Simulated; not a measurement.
# RbBr: optics and band edges

Aim: levels on a fine mesh, and what follows from them: optical spectra of independent particles, band edges or the Fermi surface. Runs: cell and atoms relaxed (PAW); reference run (PAW); unstrained (PAW); all lengths changed by -0.5 % (PAW); all lengths changed by +0.5 % (PAW); z strained by -0.5 %, x and y held (PAW); z strained by +0.5 %, x and y held (PAW); equal xy, yz and zx engineering shears of -0.5 % (PAW); equal xy, yz and zx engineering shears of +0.5 % (PAW); atom 1 moved by (0.010, 0.010, 0.010) Å (PAW); atom 1 moved by (-0.010, -0.010, -0.010) Å (PAW).

Method: DFT PBEsol, frozen-core PAW, scalar-relativistic unless said.

**1. The structure to begin with**

It takes space group Pm-3m (No. 221, cubic). The conventional cell has a = 4.126 Å, b = 4.126 Å, c = 4.126 Å, α = 90.00°, β = 90.00°, γ = 90.00°. Around Rb (site symmetry m-3m) lie 8 Br at 3.57 Å. Br (site symmetry m-3m) has 8 Rb at 3.57 Å as nearest neighbours.

Structure file:

```
Rb Br
1.0
     4.12608    0.00000    0.00000
     0.00000    4.12608    0.00000
     0.00000    0.00000    4.12608
Rb Br
1 1
Direct
  0.00000 0.00000 0.00000
  0.50000 0.50000 0.50000
```

Cartesian axes are those of the input's lattice vectors. The structure goes back to a database entry.

**2. Cell and atoms relaxed, PAW**

input.yaml reads:

```yaml
crystal:
  lattice:
    - [4.1260773, 0.0, 0.0]
    - [0.0, 4.1260773, 0.0]
    - [0.0, 0.0, 4.1260773]
  atoms:
    - { symbol: Rb, position: [0.0, 0.0, 0.0] }
    - { symbol: Br, position: [0.5, 0.5, 0.5] }
kpoints:
  mp_grid: { grid: [10, 10, 10] }
scf:
  occupations: { method: fermi_dirac, width: 0.1 }
hamiltonian:
  xc: pbesol
  pseudopotentials: { kind: paw }
relax:
  f_tol: 0.002
  max_steps: 80
  cell: {}
output:
  forces: true
  stress: true
  write_density: true
  write_potential: true
  elf: true
  volumetric_format: npy
```

The run is started by

```bash
> dft run input.yaml --threads 1 --pin off --max-ram 3072MiB --backend cpu --events-out ev --progress --plain --runs-dir out
```

Standard output, shortened:

```text
[...]
Pseudopotentials: kind: paw
Pseudopotential: Rb, paw, valence charge 9, recommended cutoff 420 eV (normal), Rb.paw
Pseudopotential: Br, paw, valence charge 7, recommended cutoff 420 eV (normal), Br.paw
Functional definition: PBEsol
[...]
Crystal: 2 atoms, lattice volume = 70.244 Å³
Basis set: ecut = 420 eV, 1357 PW (Γ), exchange–correlation on 60×60×60 points (8 copies of the dense FFT grid, shifted against one another)
Bands: 12, of which v1, the nominal top of the filled ones, is band 8 counted from 1 (7 counted from 0)
Symmetry: 48 space group operations
Space group: Pm-3m (ITA 221), of the structure as read, at distance tolerance 4.1e-5 Å
k-points: 56 of 1000
[...]
  P = ⅓ Tr σ = 0.0361 GPa (0.361 kbar)
--- Band table (eV; the first three rows and the last of 56) ---
  k-point 0: bands = ["-21.9957", "-9.7339", "-5.9760", "-5.9760", "-5.9760", "2.8188", "2.8188", "2.8188", "7.0175", "8.3883", "8.3883", "12.9936"]
[...]
--- Relaxed structure (3 steps of the walk, 3 accepted, 1 SCFs on fresh bases) ---
  F+E_penalty+E_count = -5956.89628919 eV   max|allowed force component| = 7.560e-31 eV/Å   (the final SCF, on the basis selected at the relaxed cell)
  cell:  # Å, volume = 67.4234 Å³
    - [4.070085117723093, 1.396299209680746e-33, 1.1555579666323415e-33]
    - [1.5888922041194696e-33, 4.070085117723093, 0.0]
    - [1.1555579666323415e-33, 0.0, 4.070085117723093]
  atoms:
    - { symbol: Rb, position: [2.1226251389013256e-47, 6.077737035286838e-37, 4.862189628187018e-37] }
    - { symbol: Br, position: [0.5, 0.5, 0.5] }
```

Wall time 10 s (1 thread of Arm Neoverse V2, shared host); peak memory 0.36 GiB.

The steps of the relaxation:

| step | energy from step 1 (eV/cell) | largest force component (eV/Å) | pressure (GPa) | volume (Å³) |
| --- | --- | --- | --- | --- |
| 1 | 0.0000 | 0.0000 | -0.60 | 70.24 |
| 2 | -0.0033 | 0.0000 | -0.38 | 69.17 |
| 3 | -0.0054 | 0.0000 | 0.03 | 67.42 |
| 4 | -0.0052 | 0.0000 | 0.04 | 67.42 |

Step 1 is the start. Step 4 repeats the geometry before on a plane-wave basis chosen anew for that cell, so the energy can jump there without any move; the table keeps such jumps.

| input's cell | before | after | change |
| --- | --- | --- | --- |
| a (Å) | 4.126 | 4.070 | -1.4 % |
| b (Å) | 4.126 | 4.070 | -1.4 % |
| c (Å) | 4.126 | 4.070 | -1.4 % |
| volume (Å³/atom) | 35.12 | 33.71 | -4.0 % |

**3. Reference run, fine mesh, PAW**

input.yaml reads:

```yaml
crystal:
  lattice:
    - [4.07008511772, 0.0, 0.0]
    - [0.0, 4.07008511772, 0.0]
    - [0.0, 0.0, 4.07008511772]
  atoms:
    - { symbol: Rb, position: [0.0, 0.0, 0.0] }
    - { symbol: Br, position: [0.5, 0.5, 0.5] }
kpoints:
  mp_grid: { grid: [6, 6, 6] }
scf:
  occupations: { method: fixed }
hamiltonian:
  xc: pbesol
  pseudopotentials: { kind: paw }
output:
  forces: true
  stress: true
  eigenvalues: true
  eigenstates:
    nscf_kmesh: { grid: [10, 10, 10] }
    de_dk: true
    e_range: [-9, 14.04198001275]
  optics:
    e_range: [0, 20]
    de: 0.2
    sigma: 0.25
    bands: { spectra_wanted_up_to: 20 }
    nscf_kmesh: { grid: [10, 10, 10] }
checkpoint:
  write: ck
  write_wavefunctions: false
```

The run is started by

```bash
> dft run input.yaml --threads 1 --pin off --max-ram 3072MiB --backend cpu --events-out ev --progress --plain --runs-dir out
```

Standard output:

```text
Engine: dft
[... 4 set-up lines as earlier in the session ...]
  exchange = pbesol_x
  correlation = pbesol_c
Crystal: 2 atoms, lattice volume = 67.423 Å³
Basis set: ecut = 420 eV, 1357 PW (Γ), exchange–correlation on 60×60×60 points (8 copies of the dense FFT grid, shifted against one another)
Bands: 12, of which v1, the nominal top of the filled ones, is band 8 counted from 1 (7 counted from 0)
[... 2 set-up lines as earlier in the session ...]
k-points: 20 of 216
Non-local potential: Rb, projectors of the file, l = 0: 3, l = 1: 2, l = 2: 2
Non-local potential: Br, projectors of the file, l = 0: 2, l = 1: 2, l = 2: 2
PAW form: soft (Blöchl's): semilocal exchange-correlation on the pseudo side does not see the compensation charge
PAW frozen core: Rb, regenerated for the run's functional, and the local potential with it (the file was generated under x = pbe(κ = 0.804, μ = 0.2195149727645171), c = pbe(β = 0.06672455060314922))
PAW frozen core: Br, regenerated for the run's functional, and the local potential with it (the file was generated under x = pbe(κ = 0.804, μ = 0.2195149727645171), c = pbe(β = 0.06672455060314922))
PAW one-centre angular grid: Rb, 110 points (default); XC on 64 Gauss nodes
PAW one-centre angular grid: Br, 110 points (default); XC on 64 Gauss nodes
Initial density: superposition of atomic densities (neutral atoms: chi_scale 0, normalization atom), corrected by the library's trained network
Initial wavefunctions: pseudopotential atomic-orbital guess
Functional: x = pbesol(κ = 0.804, μ = 0.12345679012345678), c = pbesol(β = 0.046)
SCF iter   1: F=—  HF=-5956.896604 eV  |F-HF|=—  |Δ(HF+E_count)|=         —  Δρ=1.87e-3  dr2=3.69e-3  ethr=1.77e-3  ⟨swp⟩=6.2  Hψ=1383  notcnv=0  defer=33
preconditioner: auto → none  [insulator: Δε(μ)=4.007 eV  Ē_g=13.373 eV  n_scr=6 (ndim 8)  ℏωp=16.9 eV  f_vac=0.000  ε∞_Penn≈2.6]
SCF iter   2: F=—  HF=-5956.896042 eV  |F-HF|=—  |Δ(HF+E_count)|=   5.62e-4  Δρ=7.99e-4  dr2=3.42e-4  ethr=2.30e-5  ⟨swp⟩=2.5  Hψ=578  notcnv=0  defer=35
SCF iter   3: F=—  HF=-5956.896177 eV  |F-HF|=—  |Δ(HF+E_count)|=   1.35e-4  Δρ=2.51e-4  dr2=2.58e-5  ethr=2.14e-6  ⟨swp⟩=2.9  Hψ=388  notcnv=0  defer=35
SCF iter   4: F=—  HF=-5956.896191 eV  |F-HF|=—  |Δ(HF+E_count)|=   1.43e-5  Δρ=1.32e-5  dr2=1.65e-7  ethr=1.61e-7  ⟨swp⟩=2.6  Hψ=369  notcnv=0  defer=32
SCF iter   5: F=—  HF=-5956.896198 eV  |F-HF|=—  |Δ(HF+E_count)|=   7.16e-6  Δρ=4.71e-6  dr2=5.08e-9  ethr=1.03e-9  ⟨swp⟩=2.0  Hψ=400  notcnv=0  defer=13
SCF iter   6: F=—  HF=-5956.896198 eV  |F-HF|=—  |Δ(HF+E_count)|=   1.28e-8  Δρ=5.25e-7  dr2=9.10e-11  ethr=3.17e-11  ⟨swp⟩=2.0  Hψ=371  notcnv=0  defer=13
SCF iter   7: F=-5956.896198 eV  HF=-5956.896198 eV  |F-HF|=2.73e-12  |Δ(HF+E_count)|=  1.46e-11  Δρ=1.44e-7  dr2=5.16e-12  ethr=1.00e-12  ⟨swp⟩=10.2  Hψ=1656  notcnv=0
SCF 1 converged in 7 iterations: F = -5956.896198 eV  dr2 = 5.16e-12
NSCF: frozen V_eff on 56 k-points
Optics k sum: 0 of 56 k-points
[...]
NSCF: frozen V_eff on 56 k-points
output.optics: what the bands over the 39 summed would add to eps1, eps2 and the energy-loss function is held between a lower and an upper bound (5 Lanczos steps). eps1, eps2 and their loss function (loss_summed_bands) are given on every row as the summed bands alone make them. Along an axis, on a row where the two bounds hold the loss function to about 1 % of the greater of itself and 0.5 % of |1/eps|, its cell (loss_completed) is given, with the completed eps1 and eps2 that it is formed of (a cell that is left empty reads nan in the table and null in the record). The two bounds hold it so along every axis on all 101 rows up to 20.000 eV. The run works to bound the rows up to 20.000 eV and no higher ones: a peak of the loss function over that energy may be left empty with no warning. To have the run work for it, set output.optics.bands.spectra_wanted_up_to to a higher energy. perfect_screening_sum, loss_f_sum_n_eff and, beside carriers, perfect_screening_limit are those of loss_summed_bands: over the bounded function the two sums would run over rows that are not all bounded, and lack what the bands left out lay past the top of the energy grid. Bounded is said of the bands left out alone, which are those that the basis at basis.ecutwfc holds: it says nothing of that cutoff, of the k-point mesh, of what the sum inside its cells errs by (eps2_relative_error), of the factors of all_electron_strengths, nor of how far the SCF is converged. The bands left out are taken at the k-points, and what their mean over the points' cells stands off that by is in neither bound: the run's estimate of it, which the test of a row counts in, is 0.01 % of |eps| at the most among the values given; where the mean stood off by over 0.5 % the points' spread read 0.1 to 3 times that
SCF converged after 7 iterations
Free energy (F): -5956.896198 eV
Harris-Foulkes:  -5956.896198 eV  (|F-HF|=2.73e-12)
Internal energy: -5956.896198 eV  (E = F + TS)
E sigma→0 (E₀):  -5956.896198 eV
Fermi energy:    2.975682 eV
--- Per-component energies (eV) ---
  E_band       = -86.761940
  E_kinetic    = 327.173401
  E_local      = -700.766334  (includes V_loc(G=0)·N_el)
  E_nonlocal   = 245.122386
  E_hartree    = 166.467699
  E_xc         = -391.868992
  E_vxc        = -241.528441  (∫ρ·V_xc dr)
  E_paw        = -4772.018502  (= ΣΔE_a)
  E_vpaw       = -49.698385  (= ΣTr[D̂ρ^β])
  E_aug_tail   = -0.000001  (compensation charges beyond the density's cutoff)
  E_ewald      = -831.221795
  E_core_change = 0.215941  (= ΣΔE_core)
  E_smearing   = -0.000000  (= −TS)
  E_closure    = 0.000000  (closes the sum)
  Σ components = -5956.896198   (vs F -5956.896198, Δ=0.00e0)
--- Forces (eV/Å), atoms counted from 1 ---
  atom   1  Rb     0.00000000     0.00000000    -0.00000000
  atom   2  Br     0.00000000    -0.00000000    -0.00000000
  max |Σ_I F_I| component: 2.73e-30 eV/Å
--- Stress (GPa, compression-positive) ---
        0.037092       0.000000       0.000000
        0.000000       0.037092       0.000000
        0.000000       0.000000       0.037092
  P = ⅓ Tr σ = 0.0371 GPa (0.371 kbar)
--- Band table (eV; the first three rows and the last of 20) ---
  k-point 0: bands = ["-21.9958", "-9.7337", "-5.9760", "-5.9760", "-5.9760", "2.8190", "2.8190", "2.8190", "7.0175", "8.3883", "8.3883", "12.9936"]
  k-point 1: bands = ["-21.9895", "-9.7328", "-6.0174", "-5.9618", "-5.9618", "2.2660", "2.7961", "2.7961", "7.7103", "8.6057", "9.0382", "12.8481"]
  k-point 2: bands = ["-21.9769", "-9.7338", "-6.0886", "-5.9329", "-5.9329", "1.4419", "2.7478", "2.7478", "9.0800", "9.2146", "10.3498", "12.5233"]
  k-point 19: bands = ["-21.9260", "-9.3986", "-6.2342", "-6.2342", "-6.2342", "1.5077", "1.5077", "1.5077", "11.2127", "11.2127", "11.2127", "12.4716"]
--- Fermi surface from the table of eigenstates not read: on its mesh, or on one of the eight of every second point, the electrons fill whole bands (an insulator's do; a metal wants a denser output.eigenstates.nscf_kmesh) ---
```

It took 25 s on 1 thread of Arm Neoverse V2, shared host; peak memory 0.57 GiB.

Dielectric function (mesh 10×10×10, lines of 0.25 eV; smoothed further over energy, so single values depart from the program's file; independent particles, no excitons); n, R and the loss function are for light polarised along x:

| E (eV) | Re εxx | Im εxx | n | R | loss |
| --- | --- | --- | --- | --- | --- |
| 1.0 | 3.35 | 0.00 | 1.83 | 0.086 | 0.000 |
| 1.8 | 3.43 | 0.00 | 1.85 | 0.089 | 0.000 |
| 2.6 | 3.58 | 0.00 | 1.89 | 0.095 | 0.000 |
| 3.4 | 3.86 | 0.00 | 1.96 | 0.106 | 0.000 |
| 4.2 | 4.50 | 0.14 | 2.12 | 0.129 | 0.007 |
| 5.0 | 4.91 | 0.71 | 2.22 | 0.146 | 0.029 |
| 5.8 | 5.99 | 1.63 | 2.47 | 0.187 | 0.042 |
| 6.6 | 5.77 | 5.72 | 2.64 | 0.268 | 0.087 |
| 7.4 | 1.03 | 4.19 | 1.64 | 0.238 | 0.225 |
| 8.2 | 1.51 | 3.46 | 1.63 | 0.190 | 0.242 |
| 9.0 | 2.75 | 4.34 | 1.99 | 0.214 | 0.165 |
| 9.8 | -1.40 | 2.79 | 0.93 | 0.379 | 0.286 |
| 10.6 | -0.05 | 1.19 | 0.76 | 0.184 | 0.840 |
| 11.4 | 0.84 | 0.75 | 0.99 | 0.034 | 0.588 |
| 12.2 | 1.37 | 1.15 | 1.26 | 0.052 | 0.360 |
| 13.0 | 1.38 | 1.74 | 1.34 | 0.091 | 0.352 |
| 13.8 | 0.95 | 1.35 | 1.14 | 0.075 | 0.496 |
| 14.6 | 1.70 | 1.42 | 1.40 | 0.069 | 0.290 |
| 15.4 | 1.32 | 2.31 | 1.41 | 0.129 | 0.326 |
| 16.2 | 0.64 | 1.62 | 1.09 | 0.114 | 0.534 |
| 17.0 | 0.52 | 2.00 | 1.13 | 0.148 | 0.470 |
| 17.8 | 0.79 | 1.91 | 1.20 | 0.124 | 0.446 |
| 18.6 | -0.60 | 2.17 | 0.91 | 0.283 | 0.428 |
| 19.4 | -0.52 | 1.03 | 0.56 | 0.313 | 0.776 |

On the fine mesh the gap is 4.042 eV and the least direct gap 4.199 eV.

**4. Reference run, band extrema, PAW**

input.yaml reads:

```yaml
crystal:
  lattice:
    - [4.07008511772, 0.0, 0.0]
    - [0.0, 4.07008511772, 0.0]
    - [0.0, 0.0, 4.07008511772]
  atoms:
    - { symbol: Rb, position: [0.0, 0.0, 0.0] }
    - { symbol: Br, position: [0.5, 0.5, 0.5] }
kpoints:
  mp_grid: { grid: [6, 6, 6] }
scf:
  occupations: { method: fixed }
hamiltonian:
  xc: pbesol
  pseudopotentials: { kind: paw }
output:
  eigenstates:
    kpoints:
      - [0.0, 0.0, 0.0]
      - [0.003238871, 0.0, 0.0]
      - [0.006477742, 0.0, 0.0]
      - [0.012955483, 0.0, 0.0]
      - [0.0, 0.003238871, 0.0]
      - [0.0, 0.006477742, 0.0]
      - [0.0, 0.012955483, 0.0]
      - [0.0, 0.0, 0.003238871]
      - [0.0, 0.0, 0.006477742]
      - [0.0, 0.0, 0.012955483]
      - [0.002290228, 0.002290228, 0.0]
      - [0.004580455, 0.004580455, 0.0]
      - [0.00916091, 0.00916091, 0.0]
      - [0.001869963, 0.001869963, 0.001869963]
      - [0.003739926, 0.003739926, 0.003739926]
      - [0.007479852, 0.007479852, 0.007479852]
      - [0.001322263, 0.001322263, -0.002644527]
      - [0.002644527, 0.002644527, -0.005289054]
      - [0.005289054, 0.005289054, -0.010578108]
      - [0.0, -0.5, -0.5]
      - [0.003238871, -0.5, -0.5]
      - [0.006477742, -0.5, -0.5]
      - [0.012955483, -0.5, -0.5]
      - [0.0, -0.496761129, -0.5]
      - [0.0, -0.493522258, -0.5]
      - [0.0, -0.487044517, -0.5]
      - [0.0, -0.5, -0.496761129]
      - [0.0, -0.5, -0.493522258]
      - [0.0, -0.5, -0.487044517]
      - [0.002290228, -0.497709772, -0.5]
      - [0.004580455, -0.495419545, -0.5]
      - [0.00916091, -0.49083909, -0.5]
      - [0.0, -0.497709772, -0.497709772]
      - [0.0, -0.495419545, -0.495419545]
      - [0.0, -0.49083909, -0.49083909]
      - [0.001869963, -0.498130037, -0.498130037]
      - [0.003739926, -0.496260074, -0.496260074]
      - [0.007479852, -0.492520148, -0.492520148]
      - [0.001322263, -0.498677737, -0.502644527]
      - [0.002644527, -0.497355473, -0.505289054]
      - [0.005289054, -0.494710946, -0.510578108]
      - [0.0, 0.0, 0.0]
      - [0.003238871, 0.0, 0.0]
      - [0.006477742, 0.0, 0.0]
      - [0.012955483, 0.0, 0.0]
      - [0.0, 0.003238871, 0.0]
      - [0.0, 0.006477742, 0.0]
      - [0.0, 0.012955483, 0.0]
      - [0.0, 0.0, 0.003238871]
      - [0.0, 0.0, 0.006477742]
      - [0.0, 0.0, 0.012955483]
      - [0.002290228, 0.002290228, 0.0]
      - [0.004580455, 0.004580455, 0.0]
      - [0.00916091, 0.00916091, 0.0]
      - [0.001869963, 0.001869963, 0.001869963]
      - [0.003739926, 0.003739926, 0.003739926]
      - [0.007479852, 0.007479852, 0.007479852]
      - [0.001322263, 0.001322263, -0.002644527]
      - [0.002644527, 0.002644527, -0.005289054]
      - [0.005289054, 0.005289054, -0.010578108]
    de_dk: true
    e_range: [-3, 7.041863889571]
checkpoint:
  read: ck
  post_process_only: true
```

The run is started by

```bash
> dft run input.yaml --threads 1 --pin off --max-ram 3072MiB --backend cpu --events-out ev --progress --plain --runs-dir out
```

Standard output, shortened:

```text
basis.xc_grid: this run sums the functional at the earlier run's level, 2; the deck as this run reads it gives 1
[...]
[... 4 set-up lines as earlier in the session ...]
[...]
Crystal: 2 atoms, lattice volume = 67.423 Å³
[...]
Frozen density: held to its close (this run's Kohn–Sham map moves it by 1.001 times the closing residual that it is held to, a close tighter than 2.5e-8 e/Å³ being held as that figure; up to 4 times is held)
Free energy (F): -5956.896198 eV
[...]
E sigma→0 (E₀):  -5956.896198 eV
Fermi energy:    2.975682 eV
[...]
--- Band table (eV; the first three rows and the last of 20) ---
  k-point 0: bands = ["-21.9958", "-9.7337", "-5.9760", "-5.9760", "-5.9760", "2.8190", "2.8190", "2.8190", "7.0175", "8.3883", "8.3883", "12.9936"]
[...]
```

Wall time 2.5 s (1 thread of Arm Neoverse V2, shared host); peak memory 0.26 GiB.

Band extrema and masses (electron masses, negative for holes; branches count from the edge):

| side | k | valleys | level (eV) | direction | branch | mass |
| --- | --- | --- | --- | --- | --- | --- |
| conduction | Γ | 1 | 4.042 | 100 | 1 | 0.303 |
| conduction | Γ | 1 | 4.042 | 010 | 1 | 0.303 |
| conduction | Γ | 1 | 4.042 | 001 | 1 | 0.303 |
| conduction | Γ | 1 | 4.042 | 110 | 1 | 0.303 |
| conduction | Γ | 1 | 4.042 | 111 | 1 | 0.303 |
| valence | M | 3 | 0.000 | 100 | 1 | -0.461 |
| valence | M | 3 | -1.115 | 100 | 2 | -2.607 |
| valence | M | 3 | -1.115 | 100 | 3 | -2.607 |
| valence | M | 3 | 0.000 | 010 | 1 | -3.360 |
| valence | M | 3 | -1.115 | 010 | 2 | 1.320 |
| valence | M | 3 | -1.115 | 010 | 3 | -1.132 |
| valence | M | 3 | 0.000 | 001 | 1 | -3.360 |
| valence | M | 3 | -1.115 | 001 | 2 | 1.320 |
| valence | M | 3 | -1.115 | 001 | 3 | -1.132 |
| valence | M | 3 | 0.000 | 110 | 1 | -0.812 |
| valence | M | 3 | -1.115 | 110 | 2 | 5.350 |
| valence | M | 3 | -1.115 | 110 | 3 | -1.579 |
| valence | M | 3 | 0.000 | 111 | 1 | -1.086 |
| valence | M | 3 | -1.115 | 111 | 2 | 8.591 |
| valence | M | 3 | -1.115 | 111 | 3 | -2.193 |
| valence | Γ | 1 | -0.157 | 100 | 1 | -10.194 |
| valence | Γ | 1 | -0.157 | 100 | 2 | -10.194 |
| valence | Γ | 1 | -0.157 | 100 | 3 | -0.360 |
| valence | Γ | 1 | -0.157 | 010 | 1 | -10.194 |
| valence | Γ | 1 | -0.157 | 010 | 2 | -10.194 |
| valence | Γ | 1 | -0.157 | 010 | 3 | -0.360 |

**5. Unstrained, PAW**

input.yaml reads:

```yaml
crystal:
  lattice:
    - [4.07008511772, 0.0, 0.0]
    - [0.0, 4.07008511772, 0.0]
    - [0.0, 0.0, 4.07008511772]
  atoms:
    - { symbol: Rb, position: [0.0, 0.0, 0.0] }
    - { symbol: Br, position: [0.5, 0.5, 0.5] }
kpoints:
  mp_grid: { grid: [6, 6, 6] }
scf:
  occupations: { method: fixed }
  convergence: { dr2_threshold: 1.0e-10 }
hamiltonian:
  xc: pbesol
  pseudopotentials: { kind: paw }
output:
  forces: true
  stress: true
  eigenstates:
    kpoints:
      - [0.0, 0.0, 0.0]
      - [0.0, 0.5, 0.5]
      - [0.5, 0.0, 0.5]
      - [0.5, 0.5, 0.0]
      - [-0.5, -0.5, -0.5]
      - [0.0, -0.5, 0.0]
      - [0.0, 0.0, -0.5]
      - [-0.5, 0.0, 0.0]
  eigenvalues: true
```

The run is started by

```bash
> dft run input.yaml --threads 1 --pin off --max-ram 3072MiB --backend cpu --events-out ev --progress --plain --runs-dir out
```

Standard output, shortened:

```text
[...]
[... 4 set-up lines as earlier in the session ...]
[...]
Crystal: 2 atoms, lattice volume = 67.423 Å³
Basis set: ecut = 420 eV, 1357 PW (Γ), exchange–correlation on 60×60×60 points (8 copies of the dense FFT grid, shifted against one another)
[...]
  atom   2  Br     0.00000000    -0.00000000    -0.00000000
[...]
--- Stress (GPa, compression-positive) ---
        0.037089      -0.000000       0.000000
       -0.000000       0.037089       0.000000
        0.000000       0.000000       0.037089
  P = ⅓ Tr σ = 0.0371 GPa (0.371 kbar)
--- Band table (eV; the first three rows and the last of 20) ---
  k-point 0: bands = ["-21.9957", "-9.7337", "-5.9760", "-5.9760", "-5.9760", "2.8190", "2.8190", "2.8190", "7.0175", "8.3883", "8.3883", "12.9936"]
[...]
```

Run time: 1.7 s. Hardware: 1 thread of Arm Neoverse V2, shared host; peak memory 0.28 GiB.

Gap on the 6×6×6 mesh: 4.0419 eV.

**6. All lengths changed by -0.5 %, PAW**

Changes to input.yaml since step 5:

```diff
@@ -2,5 +2,5 @@
   lattice:
-    - [4.07008511772, 0.0, 0.0]
-    - [0.0, 4.07008511772, 0.0]
-    - [0.0, 0.0, 4.07008511772]
+    - [4.04973469213, 0.0, 0.0]
+    - [0.0, 4.04973469213, 0.0]
+    - [0.0, 0.0, 4.04973469213]
   atoms:
```

The run is started by

```bash
> dft run input.yaml --threads 1 --pin off --max-ram 3072MiB --backend cpu --events-out ev --progress --plain --runs-dir out
```

Standard output, shortened:

```text
[...]
[... 4 set-up lines as earlier in the session ...]
[...]
Crystal: 2 atoms, lattice volume = 66.417 Å³
Basis set: ecut = 420 eV, 1309 PW (Γ), exchange–correlation on 60×60×60 points (8 copies of the dense FFT grid, shifted against one another)
[...]
  atom   2  Br     0.00000000     0.00000000    -0.00000000
[...]
--- Stress (GPa, compression-positive) ---
        0.306444       0.000000       0.000000
       -0.000000       0.306444       0.000000
       -0.000000       0.000000       0.306444
  P = ⅓ Tr σ = 0.3064 GPa (3.064 kbar)
--- Band table (eV; the first three rows and the last of 20) ---
  k-point 0: bands = ["-21.8466", "-9.6308", "-5.8243", "-5.8243", "-5.8243", "2.9491", "2.9491", "2.9491", "7.2006", "8.4957", "8.4957", "13.1629"]
[...]
```

It took 1.7 s on 1 thread of Arm Neoverse V2, shared host; peak memory 0.28 GiB.

Gap on the 6×6×6 mesh: 4.0949 eV.

(Continued in part 2 of 2.)
